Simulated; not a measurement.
# C10H10Cl2W: one molecule under many settings

How do the results and run time of C10H10Cl2W respond when the settings are drawn wide?

Method: the settings change from run to run; program: unnamed code, Gaussian basis.

### Step 1. The relaxed structure

An earlier PBE0-D4 in a triple-zeta def2 set relaxation fixed the geometry. W takes a core potential in def2 sets; no spin-orbit term is included.

SMILES `[Cl][W]12345678([Cl])([C@H]9[C@@H]1[C@@H]2[C@@H]3[C@H]94)[C@H]1[C@@H]5[C@@H]6[C@@H]7[C@H]18`, 23 atoms, charge 0, spin multiplicity 1.

Atoms are counted from 1 here; the program's logs count them from 0.

Bond lengths: Cl1–W2 2.442 Å, W2–Cl3 2.442 Å, W2–C4 2.380 Å, W2–C5 2.273 Å, W2–C6 2.231 Å, W2–C7 2.273 Å, W2–C8 2.380 Å, W2–C9 2.273 Å, W2–C10 2.380 Å, W2–C11 2.380 Å, W2–C12 2.273 Å, W2–C13 2.231 Å, C4–C5 1.421 Å, C4–C8 1.398 Å, C4–H14 1.077 Å, C5–C6 1.433 Å, C5–H15 1.078 Å, C6–C7 1.433 Å and more. Angles: Cl1–W2–Cl3 82.0°, Cl1–W2–C4 75.4°, Cl1–W2–C5 90.0°, Cl1–W2–C6 127.0°, Cl1–W2–C7 132.3°, Cl1–W2–C8 97.6°, Cl1–W2–C9 90.0°, Cl1–W2–C10 75.4°, Cl1–W2–C11 97.6°, Cl1–W2–C12 132.3°, Cl1–W2–C13 127.0°, Cl3–W2–C4 97.6°, Cl3–W2–C5 132.3°, Cl3–W2–C6 127.0°, Cl3–W2–C7 90.0°, Cl3–W2–C8 75.4°, Cl3–W2–C9 132.3°, Cl3–W2–C10 97.6° and more.

### Step 2. B2PLYP/x2c-TZVPPall

Set apart from the defaults: coordinates scaled by 1.12, relativity set to none.

in.yaml

```yaml
crystal:
  periodic: [false, false, false]
  atoms:
    - {symbol: Cl, position_ang: [0.130595, 0.642492, -3.048319]}
    - {symbol: W, position_ang: [0.156913, -0.155749, -0.432650]}
    - {symbol: Cl, position_ang: [1.517274, -2.277939, -1.493589]}
    - {symbol: C, position_ang: [-2.270607, -0.816236, -1.313846]}
    - {symbol: C, position_ang: [-2.327644, 0.366494, -0.249717]}
    - {symbol: C, position_ang: [-1.789053, -0.246633, 1.132498]}
    - {symbol: C, position_ang: [-1.317656, -1.760568, 0.882827]}
    - {symbol: C, position_ang: [-1.665402, -2.090777, -0.635256]}
    - {symbol: C, position_ang: [0.899173, 2.175535, 0.270690]}
    - {symbol: C, position_ang: [2.115854, 1.643972, -0.607594]}
    - {symbol: C, position_ang: [2.721589, 0.369013, 0.069728]}
    - {symbol: C, position_ang: [1.910141, 0.047867, 1.401362]}
    - {symbol: C, position_ang: [0.815607, 1.212278, 1.552028]}
    - {symbol: H, position_ang: [-2.533989, -0.712259, -2.486423]}
    - {symbol: H, position_ang: [-2.802133, 1.461741, -0.429324]}
    - {symbol: H, position_ang: [-1.837449, 0.300691, 2.203636]}
    - {symbol: H, position_ang: [-0.900528, -2.542176, 1.702614]}
    - {symbol: H, position_ang: [-1.391825, -3.117848, -1.205707]}
    - {symbol: H, position_ang: [0.259111, 3.178120, 0.065426]}
    - {symbol: H, position_ang: [2.439727, 2.078261, -1.685391]}
    - {symbol: H, position_ang: [3.583021, -0.328004, -0.406981]}
    - {symbol: H, position_ang: [2.162641, -0.826821, 2.193899]}
    - {symbol: H, position_ang: [0.124651, 1.398523, 2.520099]}
basis:
  gaussian: {orbitals: x2c-TZVPPall}
hamiltonian: {xc: {name: B2PLYP}, pseudopotentials: {relativity: none}}
output: {forces: true}
```

On the command line:

```sh
$ dft run in.yaml --threads 11 --pin off --events-out ev --progress --plain --max-ram 166912MiB --backend cuda --devices 0, --max-vram 75GiB
```

The program printed, shortened:

```text
Functional definition: B2PLYP
  name "B2PLYP"
  cite "Grimme, J. Chem. Phys. 124, 034108 (2006) doi:10.1063/1.2148954"
  cite "Becke, Phys. Rev. A 38, 3098 (1988) doi:10.1103/PhysRevA.38.3098"
  cite "Lee, Yang & Parr, Phys. Rev. B 37, 785 (1988) doi:10.1103/PhysRevB.37.785"
[...]
4043 factors; integrals over basis functions are off by at most 1.4e-3 eV
[...]
mean field -438694.80962196 eV, -16121.7368955851 hartree, gradient 5.1e-6 eV, S^2 0.000000; 0 other end points of the search recorded, 0 dependent functions left out
43 core orbitals not correlated: weight in the atoms' cores, before any rotation towards them, 0.999 or more for the frozen orbitals, at most 0.000 for the correlated occupied ones
reference -438694.80987831 eV, -16121.7369050056 hartree; 46, 46 occupied and 542, 542 virtual orbitals, 4043 factors
second order -94.22893021 eV of doubles, -0.00000000 eV of singles
[...]
WARN: the results are in doubt because the basis set is contracted for relativity, which is off
Total energy: -438720.25168946 eV, -16122.6718743205 hartree
Atom 0 at     0.130595     0.642492    -3.048319 Å, force     0.025353    -0.593056     1.907523 eV/Å
Atom 1 at     0.156913    -0.155749    -0.432650 Å, force    -1.840543     1.825925     5.079568 eV/Å
Atom 2 at     1.517274    -2.277939    -1.493589 Å, force    -0.994602     1.554771     0.763512 eV/Å
Atom 3 at    -2.270607    -0.816236    -1.313846 Å, force     2.549313     0.386045     2.462753 eV/Å
[...]
Atom 7 at    -1.665402    -2.090777    -0.635256 Å, force     1.204459     3.217343     0.955592 eV/Å
Atom 8 at     0.899173     2.175535     0.270690 Å, force     0.978280    -3.595829    -0.273195 eV/Å
Atom 9 at     2.115854     1.643972    -0.607594 Å, force    -2.168015    -2.260548     1.702528 eV/Å
Atom 10 at     2.721589     0.369013     0.069728 Å, force    -3.514311     0.570925     0.198119 eV/Å
Atom 11 at     1.910141     0.047867     1.401362 Å, force    -1.490617     1.596741    -3.033796 eV/Å
Atom 12 at     0.815607     1.212278     1.552028 Å, force     0.846469    -1.319106    -3.239483 eV/Å
Atom 13 at    -2.533989    -0.712259    -2.486423 Å, force     1.009563    -0.221619     3.300317 eV/Å
Atom 14 at    -2.802133     1.461741    -0.429324 Å, force     1.481243    -3.127626     0.491851 eV/Å
Atom 15 at    -1.837449     0.300691     2.203636 Å, force     0.273333    -1.518769    -3.096823 eV/Å
Atom 16 at    -0.900528    -2.542176     1.702614 Å, force    -1.095818     2.296262    -2.396556 eV/Å
Atom 17 at    -1.391825    -3.117848    -1.205707 Å, force    -0.536965     3.036450     1.566177 eV/Å
Atom 18 at     0.259111     3.178120     0.065426 Å, force     1.771039    -2.965564     0.535533 eV/Å
Atom 19 at     2.439727     2.078261    -1.685391 Å, force    -1.103205    -1.408995     2.959536 eV/Å
Atom 20 at     3.583021    -0.328004    -0.406981 Å, force    -2.651826     1.849787     1.228229 eV/Å
Atom 21 at     2.162641    -0.826821     2.193899 Å, force    -0.809058     2.459584    -2.348188 eV/Å
Atom 22 at     0.124651     1.398523     2.520099 Å, force     1.879063    -0.616879    -2.839315 eV/Å
Dipole moment:    -0.539691     0.535693     1.487402 e Å
In doubt: the basis set is contracted for relativity, which is off
```

Wall time 12 s (1 × H100 with 11 threads of AMD EPYC 7R13, shared host); peak host memory 7.5 GiB.

Largest force 5.703 eV/Å, dipole 8.02 D. The log holds a warning on this run.

### Step 3. RPBE/x2c-TZVPPall

This run has the search for lower states set to light.

in.yaml

```yaml
crystal:
  periodic: [false, false, false]
  atoms:
    - {symbol: Cl, position_ang: [0.116603, 0.573653, -2.721714]}
    - {symbol: W, position_ang: [0.140101, -0.139062, -0.386295]}
    - {symbol: Cl, position_ang: [1.354709, -2.033874, -1.333562]}
    - {symbol: C, position_ang: [-2.027328, -0.728782, -1.173076]}
    - {symbol: C, position_ang: [-2.078254, 0.327227, -0.222961]}
    - {symbol: C, position_ang: [-1.597368, -0.220208, 1.011159]}
    - {symbol: C, position_ang: [-1.176478, -1.571935, 0.788239]}
    - {symbol: C, position_ang: [-1.486966, -1.866765, -0.567193]}
    - {symbol: C, position_ang: [0.802833, 1.942442, 0.241687]}
    - {symbol: C, position_ang: [1.889156, 1.467833, -0.542494]}
    - {symbol: C, position_ang: [2.429990, 0.329476, 0.062257]}
    - {symbol: C, position_ang: [1.705483, 0.042738, 1.251216]}
    - {symbol: C, position_ang: [0.728220, 1.082391, 1.385739]}
    - {symbol: H, position_ang: [-2.262491, -0.635946, -2.220020]}
    - {symbol: H, position_ang: [-2.501905, 1.305126, -0.383325]}
    - {symbol: H, position_ang: [-1.640579, 0.268474, 1.967532]}
    - {symbol: H, position_ang: [-0.804043, -2.269800, 1.520191]}
    - {symbol: H, position_ang: [-1.242701, -2.783793, -1.076524]}
    - {symbol: H, position_ang: [0.231349, 2.837607, 0.058416]}
    - {symbol: H, position_ang: [2.178327, 1.855590, -1.504813]}
    - {symbol: H, position_ang: [3.199126, -0.292860, -0.363376]}
    - {symbol: H, position_ang: [1.930929, -0.738233, 1.958838]}
    - {symbol: H, position_ang: [0.111296, 1.248681, 2.250089]}
basis:
  gaussian: {orbitals: x2c-TZVPPall}
hamiltonian: {xc: {name: RPBE}}
scf: {lower_state_search: light}
output: {forces: true}
```

The command is unchanged.

The program printed, shortened:

```text
Functional definition: RPBE
  name "RPBE"
  cite "Hammer, Hansen & Nørskov, Phys. Rev. B 59, 7413 (1999) doi:10.1103/PhysRevB.59.7413"
  cite "Perdew, Burke & Ernzerhof, Phys. Rev. Lett. 77, 3865 (1996) doi:10.1103/PhysRevLett.77.3865"
[...]
3775 factors; their error is unknown
[...]
mean field -475027.27710896 eV, -17456.9304487013 hartree, gradient 4.0e-5 eV, S^2 0.000000; 0 other end points of the search recorded, 0 dependent functions left out
[...]
reference -475027.27718244 eV, -17456.9304514015 hartree; 89, 89 occupied and 542, 542 virtual orbitals, 3775 factors
Total energy: -475027.27718244 eV, -17456.9304514015 hartree
Relativity: scalar
Atom 0 at     0.116603     0.573653    -2.721714 Å, force    -0.001616     0.101938    -0.345738 eV/Å
Atom 1 at     0.140101    -0.139062    -0.386295 Å, force    -0.006074     0.005953     0.021253 eV/Å
[...]
Atom 13 at    -2.262491    -0.635946    -2.220020 Å, force    -0.080724     0.007584    -0.221358 eV/Å
Atom 14 at    -2.501905     1.305126    -0.383325 Å, force    -0.117389     0.228547    -0.033484 eV/Å
Atom 15 at    -1.640579     0.268474     1.967532 Å, force    -0.048542     0.098241     0.227354 eV/Å
Atom 16 at    -0.804043    -2.269800     1.520191 Å, force     0.072562    -0.172195     0.179629 eV/Å
Atom 17 at    -1.242701    -2.783793    -1.076524 Å, force     0.022724    -0.209365    -0.105273 eV/Å
Atom 18 at     0.231349     2.837607     0.058416 Å, force    -0.124975     0.224020    -0.034598 eV/Å
Atom 19 at     2.178327     1.855590    -1.504813 Å, force     0.086129     0.101494    -0.194184 eV/Å
Atom 20 at     3.199126    -0.292860    -0.363376 Å, force     0.189200    -0.115493    -0.078657 eV/Å
Atom 21 at     1.930929    -0.738233     1.958838 Å, force     0.064762    -0.176524     0.178396 eV/Å
Atom 22 at     0.111296     1.248681     2.250089 Å, force    -0.112407     0.061405     0.217053 eV/Å
Dipole moment:    -0.388673     0.385794     1.071001 e Å
```

Wall time 4 s (1 × H100 with 11 threads of AMD EPYC 7R13, shared host); peak host memory 1.4 GiB.

Largest force 0.634 eV/Å, dipole 5.78 D.

### Step 4. RPA/def2-mTZVPP

Options: the search for lower states set to light.

Changes to in.yaml since step 3:

```diff
@@ -27,5 +27,5 @@
 basis:
-  gaussian: {orbitals: x2c-TZVPPall}
-hamiltonian: {xc: {name: RPBE}}
+  gaussian: {orbitals: def2-mTZVPP}
+hamiltonian: {xc: {name: HSE06}}
+correlation: {method: rpa}
 scf: {lower_state_search: light}
-output: {forces: true}
```

Same command.

The program printed, shortened:

```text
Functional definition: HSE06
  name "HSE06"
  cite "Heyd, Scuseria & Ernzerhof, J. Chem. Phys. 118, 8207 (2003) doi:10.1063/1.1564060"
  cite "Krukau, Vydrov, Izmaylov & Scuseria, J. Chem. Phys. 125, 224106 (2006) doi:10.1063/1.2404663"
  cite "Heyd & Scuseria, J. Chem. Phys. 120, 7274 (2004) doi:10.1063/1.1668634"
  cite "Ernzerhof & Perdew, J. Chem. Phys. 109, 3313 (1998) doi:10.1063/1.476928"
  cite "Perdew, Burke & Ernzerhof, Phys. Rev. Lett. 77, 3865 (1996) doi:10.1103/PhysRevLett.77.3865"
  parent pbe
[...]
  # The whole range is PBE's own exchange, as in plane waves. The composition of these papers is wPBEh.
[...]
3128 factors; integrals over basis functions are off by at most 1.1e-3 eV
179 factors; integrals over basis functions are off by at most 2.0e-7 eV
[...]
mean field -37388.40467000 eV, -1373.9985288517 hartree, gradient 6.6e-6 eV, S^2 0.000000; 0 other end points of the search recorded, 0 dependent functions left out
20 core orbitals not correlated: weight in the atoms' cores, before any rotation towards them, 1.000 or more for the frozen orbitals, at most 0.000 for the correlated occupied ones
reference -37279.15536424 eV, -1369.9836909167 hartree; 39, 39 occupied and 271, 271 virtual orbitals, 3128 factors
Total energy: -37358.53773437 eV, -1372.9009392118 hartree
```

Run time: 3.3 s. Hardware: 1 × H100 with 11 threads of AMD EPYC 7R13, shared host; peak host memory 1.9 GiB.

### Step 5. RPBE/def2-SVPD

Set apart from the defaults: atoms shaken by 0.03 Å, D3(BJ) dispersion.

in.yaml

```yaml
crystal:
  periodic: [false, false, false]
  atoms:
    - {symbol: Cl, position_ang: [0.118907, 0.572836, -2.738778]}
    - {symbol: W, position_ang: [0.173094, -0.171051, -0.364400]}
    - {symbol: Cl, position_ang: [1.335575, -2.036180, -1.298005]}
    - {symbol: C, position_ang: [-2.030943, -0.773540, -1.161013]}
    - {symbol: C, position_ang: [-2.105088, 0.328313, -0.222030]}
    - {symbol: C, position_ang: [-1.559905, -0.172473, 1.041466]}
    - {symbol: C, position_ang: [-1.124562, -1.603706, 0.790384]}
    - {symbol: C, position_ang: [-1.506237, -1.828643, -0.551207]}
    - {symbol: C, position_ang: [0.778017, 1.928857, 0.226719]}
    - {symbol: C, position_ang: [1.895877, 1.528652, -0.493208]}
    - {symbol: C, position_ang: [2.441361, 0.270362, 0.058823]}
    - {symbol: C, position_ang: [1.727786, 0.026704, 1.250203]}
    - {symbol: C, position_ang: [0.696235, 1.062148, 1.411617]}
    - {symbol: H, position_ang: [-2.286532, -0.570250, -2.220534]}
    - {symbol: H, position_ang: [-2.514480, 1.349391, -0.409391]}
    - {symbol: H, position_ang: [-1.646364, 0.260685, 1.933082]}
    - {symbol: H, position_ang: [-0.850170, -2.268399, 1.520547]}
    - {symbol: H, position_ang: [-1.262176, -2.780841, -1.073325]}
    - {symbol: H, position_ang: [0.245106, 2.856329, 0.077944]}
    - {symbol: H, position_ang: [2.189756, 1.814724, -1.503537]}
    - {symbol: H, position_ang: [3.224707, -0.294902, -0.416962]}
    - {symbol: H, position_ang: [1.919929, -0.737208, 1.939014]}
    - {symbol: H, position_ang: [0.154978, 1.247320, 2.251360]}
basis:
  gaussian: {orbitals: def2-SVPD}
hamiltonian: {xc: {name: RPBE}, dispersion: d3bj}
```

Same command.

The program printed:

```text
Functional definition: RPBE
  name "RPBE"
  cite "Hammer, Hansen & Nørskov, Phys. Rev. B 59, 7413 (1999) doi:10.1103/PhysRevB.59.7413"
  cite "Perdew, Burke & Ernzerhof, Phys. Rev. Lett. 77, 3865 (1996) doi:10.1103/PhysRevLett.77.3865"
  parameter kappa = 0.804
  parameter beta = 0.06672455060314922
  exchange = rpbe_x(kappa = kappa, mu = beta*pi^2/3)
  correlation = pbe_c(beta = beta)
3198 factors; their error is unknown
mean field evaluation 1: about -37368.2081 eV, gradient 9.5e1 eV
mean field evaluation 2: about -37197.8290 eV, gradient 2.8e2 eV
mean field evaluation 4: about -37387.0568 eV, gradient 4.8e1 eV
mean field evaluation 8: about -37391.9178 eV, gradient 1.2e0 eV
mean field evaluation 16: about -37391.7382 eV, gradient 1.5e-2 eV
mean field -37391.73819460 eV, -1374.1210336211 hartree, gradient 5.0e-5 eV, S^2 0.000000; 0 other end points of the search recorded, 0 dependent functions left out
reference -37391.73826944 eV, -1374.1210363715 hartree; 59, 59 occupied and 310, 310 virtual orbitals, 3198 factors
Total energy: -37397.55993896 eV, -1374.3349787803 hartree
```

It took 2 s on 1 × H100 with 11 threads of AMD EPYC 7R13, shared host; peak host memory 0.99 GiB.

(Part 1 of 2 ends here.)
